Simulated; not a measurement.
# CuI: how well frozen cores do, part 3 of 3

Aim: solve CuI at one geometry with all-electron LAPW, frozen-core PAW and all-electron PAW on datasets made for the crystal, and see where they agree.

DFT PBE; a database cell (COD). «Crystal datasets» are all-electron PAW datasets made for this crystal. Earlier steps stand in the parts before.

## (4) All-electron PAW on datasets made for the crystal

input.yaml reads:

```yaml
crystal:
  lattice:
    - [4.3100002207, 0.0, 0.0]
    - [-2.1550001104, 3.7325696814, 0.0]
    - [0.0, 0.0, 7.09]
  atoms:
    - { symbol: Cu, position: [0.3333333333, 0.6666666667, 0.0] }
    - { symbol: Cu, position: [0.6666666667, 0.3333333333, 0.5] }
    - { symbol: I, position: [0.3333333333, 0.6666666667, 0.385] }
    - { symbol: I, position: [0.6666666667, 0.3333333333, 0.885] }
kpoints:
  mp_grid: { grid: [11, 11, 6] }
  band_path:
    path:
      - [0.0, 0.0, 0.0]
      - [0.5, 0.0, 0.0]
      - [0.3333333333, 0.3333333333, 0.0]
      - [0.0, 0.0, 0.0]
      - [0.0, 0.0, 0.5]
      - [0.5, 0.0, 0.5]
      - [0.3333333333, 0.3333333333, 0.5]
      - [0.0, 0.0, 0.5]
      - [0.5, 0.0, 0.5]
    npoints: 8
scf:
  occupations: { method: fermi_dirac, width: 0.03 }
hamiltonian:
  xc: pbe
  pseudopotentials: { kind: all_electron, datasets: crystal }
output:
  forces: true
  stress: true
  eigenvalues: true
  efg: { contact_densities: true }
```

The run is started by

```bash
dft run input.yaml --threads 1 --pin off --max-ram 4096MiB --backend cpu --events-out ev --progress --plain --runs-dir out
```

What it wrote:

```text
hamiltonian.pseudopotentials.datasets: crystal makes datasets for this crystal and solves the spheres of its atoms anew in each pass: cutoff 220.0 eV, the density's 1100.0 eV; for an error of 0.50 meV an atom under PBE, 2.0 meV for the cell; an energy difference from a run of another recipe may be off by several times the error for the cell, under r2SCAN by more, where some 0.1 meV an atom stays at smaller errors; Cu in spheres of 1.376 Å, 11 of its electrons in bands, 8 on its site; I in spheres of 1.238 Å, 7 of its electrons in bands, 10 on its site; only band paths and densities of states list, in semicore columns, the levels of the semicore shells that are solved separately: 3s of Cu, 3p of Cu, 4d of I
I: output.efg is read without spin–orbit coupling, which moves field gradients at and beside such atoms by some per cent and up to a factor of two; PAW files take it under magnetization.noncollinear and magnetization.spin_orbit
Engine: dft
Pseudopotentials: kind: all_electron
Pseudopotential: Cu, paw, valence charge 19, recommended cutoff 220 eV (normal), Koelling and Harmon's equation, gaussian nucleus
Pseudopotential: I, paw, valence charge 17, recommended cutoff 220 eV (normal), Koelling and Harmon's equation, gaussian nucleus
Functional definition: PBE
  parameter kappa = 0.804
  parameter beta = 0.06672455060314922
  exchange = pbe_x(kappa = kappa, mu = beta*pi^2/3)
  correlation = pbe_c(beta = beta)
Crystal: 4 atoms, lattice volume = 114.059 Å³
Basis set: ecut = 220 eV, 833 PW (Γ), exchange–correlation on 48×48×80 points (8 copies of the dense FFT grid, shifted against one another)
Bands: 22, of which v1, the nominal top of the filled ones, is band 18 counted from 1 (17 counted from 0)
Symmetry: 12 space group operations
Space group: P63mc (ITA 186), of the structure as read, at distance tolerance 4.8e-5 Å
k-points: 64 of 726 (time reversal used)
Non-local potential: Cu, projectors of the file, l = 0: 1, l = 1: 1, l = 2: 2
Non-local potential: I, projectors of the file, l = 0: 1, l = 1: 1
PAW form: soft (Blöchl's): semilocal exchange-correlation on the pseudo side does not see the compensation charge
PAW one-centre angular grid: Cu, 590 points (default); XC on its mesh's 1925 points in the sphere
PAW one-centre angular grid: I, 110 points (default); XC on its mesh's 1823 points in the sphere
Initial density: superposition of atomic densities (neutral atoms: chi_scale 0, normalization atom)
Initial wavefunctions: pseudopotential atomic-orbital guess
Functional: x = pbe(κ = 0.804, μ = 0.2195149727645171), c = pbe(β = 0.06672455060314922)
iter 1 solved again at ethr=7.47e-3 eV; its pass at ethr=1.00e-1 eV (dr2=2.69e0 eV) is discarded
SCF iter   1: F=—  HF=-477353.163744 eV  |F-HF|=—  |Δ(HF+E_count)|=         —  Δρ=3.61e-2  dr2=1.51e0  ethr=7.47e-3  ⟨swp⟩=4.5  Hψ=8491  notcnv=0
preconditioner: auto → Resta (q_TF=auto, 2.251 Å⁻¹)  ε∞=9.8  [insulator: Δε(μ)=0.457 eV  Ē_g=7.031 eV  σ=0.030 eV  W_gap=1.00  n_scr=22 (ndim 8)  ℏωp=20.9 eV  f_vac=0.024  D(μ)=0.00/eV (n_scr^D=0)  ε∞_Penn≈9.8]
SCF iter   2: F=—  HF=-477353.229734 eV  |F-HF|=—  |Δ(HF+E_count)|=   6.60e-2  Δρ=1.31e-2  dr2=2.08e-1  ethr=4.19e-3  ⟨swp⟩=4.0  Hψ=4165  notcnv=0  defer=2
SCF iter   3: F=—  HF=-477352.924839 eV  |F-HF|=—  |Δ(HF+E_count)|=   3.05e-1  Δρ=1.35e-2  dr2=1.95e-1  ethr=5.78e-4  ⟨swp⟩=4.2  Hψ=4613  notcnv=0  defer=4
iter 4 solved again at ethr=5.02e-5 eV; its pass at ethr=5.41e-4 eV (dr2=1.81e-2 eV) is discarded
SCF iter   4: F=—  HF=-477352.887674 eV  |F-HF|=—  |Δ(HF+E_count)|=   3.72e-2  Δρ=3.90e-3  dr2=1.65e-2  ethr=5.02e-5  ⟨swp⟩=3.2  Hψ=6225  notcnv=0  defer=9
eigensolver tolerance schedule: the retry pair's looser diagonalisation over-reported the residual by 0.09 of it (diagonalisation noise at 0.10 of the residual, at the tolerance the schedule requests for it); recorded, not acted on — ethr = c·dr2/N_el stays at c = 1.0e-1
SCF iter   5: F=—  HF=-477352.888673 eV  |F-HF|=—  |Δ(HF+E_count)|=   1.00e-3  Δρ=9.70e-4  dr2=1.43e-3  ethr=4.59e-5  ⟨swp⟩=3.1  Hψ=3419  notcnv=0  defer=8
SCF iter   6: F=—  HF=-477352.894058 eV  |F-HF|=—  |Δ(HF+E_count)|=   5.38e-3  Δρ=5.28e-4  dr2=4.63e-4  ethr=3.98e-6  ⟨swp⟩=3.1  Hψ=3345  notcnv=0  defer=4
SCF iter   7: F=—  HF=-477352.894135 eV  |F-HF|=—  |Δ(HF+E_count)|=   7.67e-5  Δρ=3.58e-4  dr2=1.62e-4  ethr=1.29e-6  ⟨swp⟩=3.9  Hψ=3590  notcnv=0  defer=3
SCF iter   8: F=—  HF=-477352.894124 eV  |F-HF|=—  |Δ(HF+E_count)|=   1.03e-5  Δρ=1.10e-4  dr2=2.95e-5  ethr=4.49e-7  ⟨swp⟩=3.8  Hψ=3720  notcnv=0  defer=2
SCF iter   9: F=—  HF=-477352.894149 eV  |F-HF|=—  |Δ(HF+E_count)|=   2.46e-5  Δρ=5.40e-5  dr2=3.62e-6  ethr=8.19e-8  ⟨swp⟩=3.8  Hψ=3668  notcnv=0  defer=1
SCF iter  10: F=—  HF=-477352.894152 eV  |F-HF|=—  |Δ(HF+E_count)|=   2.64e-6  Δρ=1.78e-5  dr2=4.90e-7  ethr=1.01e-8  ⟨swp⟩=3.0  Hψ=3166  notcnv=0  defer=1
SCF iter  11: F=—  HF=-477352.894152 eV  |F-HF|=—  |Δ(HF+E_count)|=   4.52e-7  Δρ=4.35e-6  dr2=2.78e-8  ethr=1.36e-9  ⟨swp⟩=3.0  Hψ=3596  notcnv=0  defer=1
SCF iter  12: F=—  HF=-477352.894175 eV  |F-HF|=—  |Δ(HF+E_count)|=   2.25e-5  Δρ=1.20e-5  dr2=4.72e-8  ethr=7.73e-11  ⟨swp⟩=4.0  Hψ=4633  notcnv=0  defer=1
SCF iter  13: F=—  HF=-477352.894175 eV  |F-HF|=—  |Δ(HF+E_count)|=   2.38e-7  Δρ=1.70e-5  dr2=3.63e-7  ethr=7.73e-11  ⟨swp⟩=4.4  Hψ=4662  notcnv=0  defer=1
SCF iter  14: F=-477352.894175 eV  HF=-477352.894175 eV  |F-HF|=2.21e-9  |Δ(HF+E_count)|=   8.89e-8  Δρ=3.35e-6  dr2=1.20e-8  ethr=7.73e-11  ⟨swp⟩=4.0  Hψ=4391  notcnv=0  defer=3
SCF 1 converged in 14 iterations: F = -477352.894160 eV  dr2 = 1.20e-8
  Residual-converged pass: ⟨swp⟩=3.0  Hψ=2912  notcnv=0  max |occ|·‖R‖ = 6.6e-6 eV (tolerance 6.7e-6 eV)  dr2=1.18e-8  dr2_onsite=3.75e-8  max |Δocc| = 8.0e-15
NSCF: frozen V_eff on 65 k-points
SCF converged after 14 iterations
Free energy (F): -477352.894160 eV
Harris-Foulkes:  -477352.894160 eV  (|F-HF|=2.21e-9)
Internal energy: -477352.894160 eV  (E = F + TS)
E sigma→0 (E₀):  -477352.894160 eV
Past the cutoff: the bands carry plane waves up to 1.75 times it, of which those up to 1.5 times it add -0.000537 eV an atom, each by itself; the spheres take 0.000493 eV an atom off the energy for waves past 1.75 times it
By the cutoff:   a pressure is off by up to 0.008 GPa (1.2 times the spheres' own share and the shells' term, over an atom's volume, and 0.004 GPa: a bound that held against runs at twice the plane waves)
Past the cutoffs: a stress includes 0.0033 GPa for waves and charges beyond them, in addition to the slope of what the spheres take
In the spheres:  the bands' charges fall short by 2.0e-6 e at most (sound up to 1e-3), those of shells solved beside the bands by 3.2e-7 e (sound up to 5e-4)
Fermi energy:    9.526475 eV
--- Per-component energies (eV) ---
  The terms above E_closure are by the made datasets' own strengths, without shells solved beside the bands.
--- Forces (eV/Å), atoms counted from 1 ---
  atom   1  Cu    -0.00000000    -0.00000000     0.14640668
  atom   2  Cu     0.00000000     0.00000000     0.14640668
  atom   3  I      0.00000000     0.00000000    -0.14640470
  atom   4  I     -0.00000000    -0.00000000    -0.14640470
  max |Σ_I F_I| component: 3.96e-6 eV/Å
--- Stress (GPa, compression-positive) ---
       -0.117766      -0.000000       0.000000
        0.000000      -0.117766       0.000000
        0.000000       0.000000      -0.986974
  P = ⅓ Tr σ = -0.4075 GPa (-4.075 kbar)
  It holds what live shells' own plane waves past their cutoff add
--- PAW observables at the nuclei: V_zz in 10²¹ V/m², potentials from the cell's mean, atoms counted from 1 ---
  atom   1  Cu V_zz =    +0.778638   η = 0.0000   by run symmetry: allowed
            electrostatic potential = -3755.041895 V   contact ρ = 147615.196839 e/Å³
  atom   2  Cu V_zz =    +0.778638   η = 0.0000   by run symmetry: allowed
            electrostatic potential = -3755.041895 V   contact ρ = 147615.196839 e/Å³
  atom   3  I  V_zz =    -2.861152   η = 0.0000   by run symmetry: allowed
            electrostatic potential = -8887.416695 V   contact ρ = 1603731.101150 e/Å³
  atom   4  I  V_zz =    -2.861152   η = 0.0000   by run symmetry: allowed
            electrostatic potential = -8887.416695 V   contact ρ = 1603731.101150 e/Å³
--- Band table (eV; the first three rows and the last of 64) ---
  k-point 0: bands = ["-4.9815", "-4.4791", "3.5744", "5.2947", "5.2947", "5.3443", "5.3443", "5.5179", "7.1229", "7.1229", "7.2285", "7.2285", "7.2848", "8.3587", "8.3587", "8.7915", "8.9547", "8.9547", "10.0566", "10.8378"]
  k-point 1: bands = ["-4.9512", "-4.5167", "3.6905", "5.2969", "5.2969", "5.3398", "5.3398", "5.3691", "7.1321", "7.1321", "7.2240", "7.2240", "7.3392", "8.3934", "8.3934", "8.4972", "8.9093", "8.9093", "10.4632", "10.8865"]
  k-point 2: bands = ["-4.8663", "-4.6161", "4.0148", "4.9781", "5.3039", "5.3039", "5.3286", "5.3286", "7.1558", "7.1558", "7.2094", "7.2094", "7.4961", "8.0760", "8.4920", "8.4920", "8.7897", "8.7897", "11.0202", "11.0229"]
  k-point 63: bands = ["-4.3246", "-4.3246", "3.6683", "3.6683", "4.6341", "4.6341", "5.5095", "5.5095", "7.0646", "7.0646", "7.2330", "7.2330", "7.3488", "7.3488", "7.4888", "7.4888", "7.9236", "7.9236", "12.1539", "12.1539"]
```

It took 79 s on 1 thread of Intel Xeon Platinum 8488C (Sapphire Rapids), shared host; peak memory 0.97 GiB.

This run gives: pressure -0.41 GPa; gap 1.10 eV, direct at Γ; largest force 0.146 eV/Å; Vzz Cu1 0.78 (η = 0.00), I3 -2.86 (η = 0.00) (10²¹ V/m²).

```
atom  contact density (e/Å³)
 Cu1                147615.2
  I3                 1603731
```

## (5) Side by side

Highest filled and lowest empty level at the labelled points (eV from each run's valence-band top):

```csv
point,LAPW top,LAPW bottom,PAW top,PAW bottom,crystal datasets top,crystal datasets bottom
Γ,0.00,1.10,0.00,1.10,0.00,1.10
M,-0.76,2.64,-0.76,2.64,-0.76,2.64
K,-1.22,3.52,-1.22,3.52,-1.22,3.52
Γ,0.00,1.10,0.00,1.10,0.00,1.10
A,-0.32,2.20,-0.32,2.20,-0.32,2.20
L,-1.10,2.54,-1.10,2.54,-1.10,2.54
H,-1.03,3.22,-1.03,3.22,-1.03,3.22
A,-0.32,2.20,-0.32,2.20,-0.32,2.20
L,-1.10,2.54,-1.10,2.54,-1.10,2.54
```

```
          method  pressure (GPa)  gap (eV)  largest force (eV/Å)  Vzz Cu1 (10²¹ V/m²)  Vzz I3 (10²¹ V/m²)  SCF cycles, all passes
            LAPW           -0.40      1.10                 0.146                    –                   –                      11
             PAW           -0.42      1.10                 0.146                 0.79               -2.87                       8
crystal datasets           -0.41      1.10                 0.146                 0.78               -2.86                      14
```

## (6) Outcome

The summary covers parts 1 to 3.

| quantity | value |
| --- | --- |
| pressure | LAPW -0.40, PAW -0.42, crystal datasets -0.41 GPa |
| gap (LAPW) | 1.10 eV, direct at Γ |
| largest force | LAPW 0.146, PAW 0.146, crystal datasets 0.146 eV/Å |
| Bader charges (PAW) | Cu1 +0.32, I3 -0.32 e |
| highest ELF (PAW) | 0.71, 1.19 Å from I |

What this shows: The pressure is within half a GPa of zero, so the volume is close to equilibrium at this level. The gap is 1.10 eV, direct at Γ. Spin-orbit coupling is left out, though the cell holds I; it can shift such gaps by tenths of an eV. Cu 3d states make 69 % of the projected weight in the top eV of the valence band. The projection holds only the free atom's occupied shells (Cu 4s, Cu 3d, I 5p in this range). The field gradient at I3, the largest by crystal datasets, is -2.87 by PAW and -2.86 by crystal datasets (10²¹ V/m²), within 5 %. Spin–orbit coupling is left out, which moves gradients at and beside heavy atoms by some per cent and at worst by a factor of two. PAW lies -0.01 GPa from LAPW in pressure and less than 0.01 eV in the gap. The forces differ by at most 1 meV/Å in a component, on a largest force of 0.146 eV/Å. The price, with the outputs that each input asks for: 4 min for LAPW against 83 s for PAW, about 2.9 to one.

These are semilocal Kohn-Sham gaps, which aren't the measured quantity. Such gaps usually fall short of the measured ones; spin-orbit coupling, left out here, narrows gaps with I, so the two errors partly cancel.
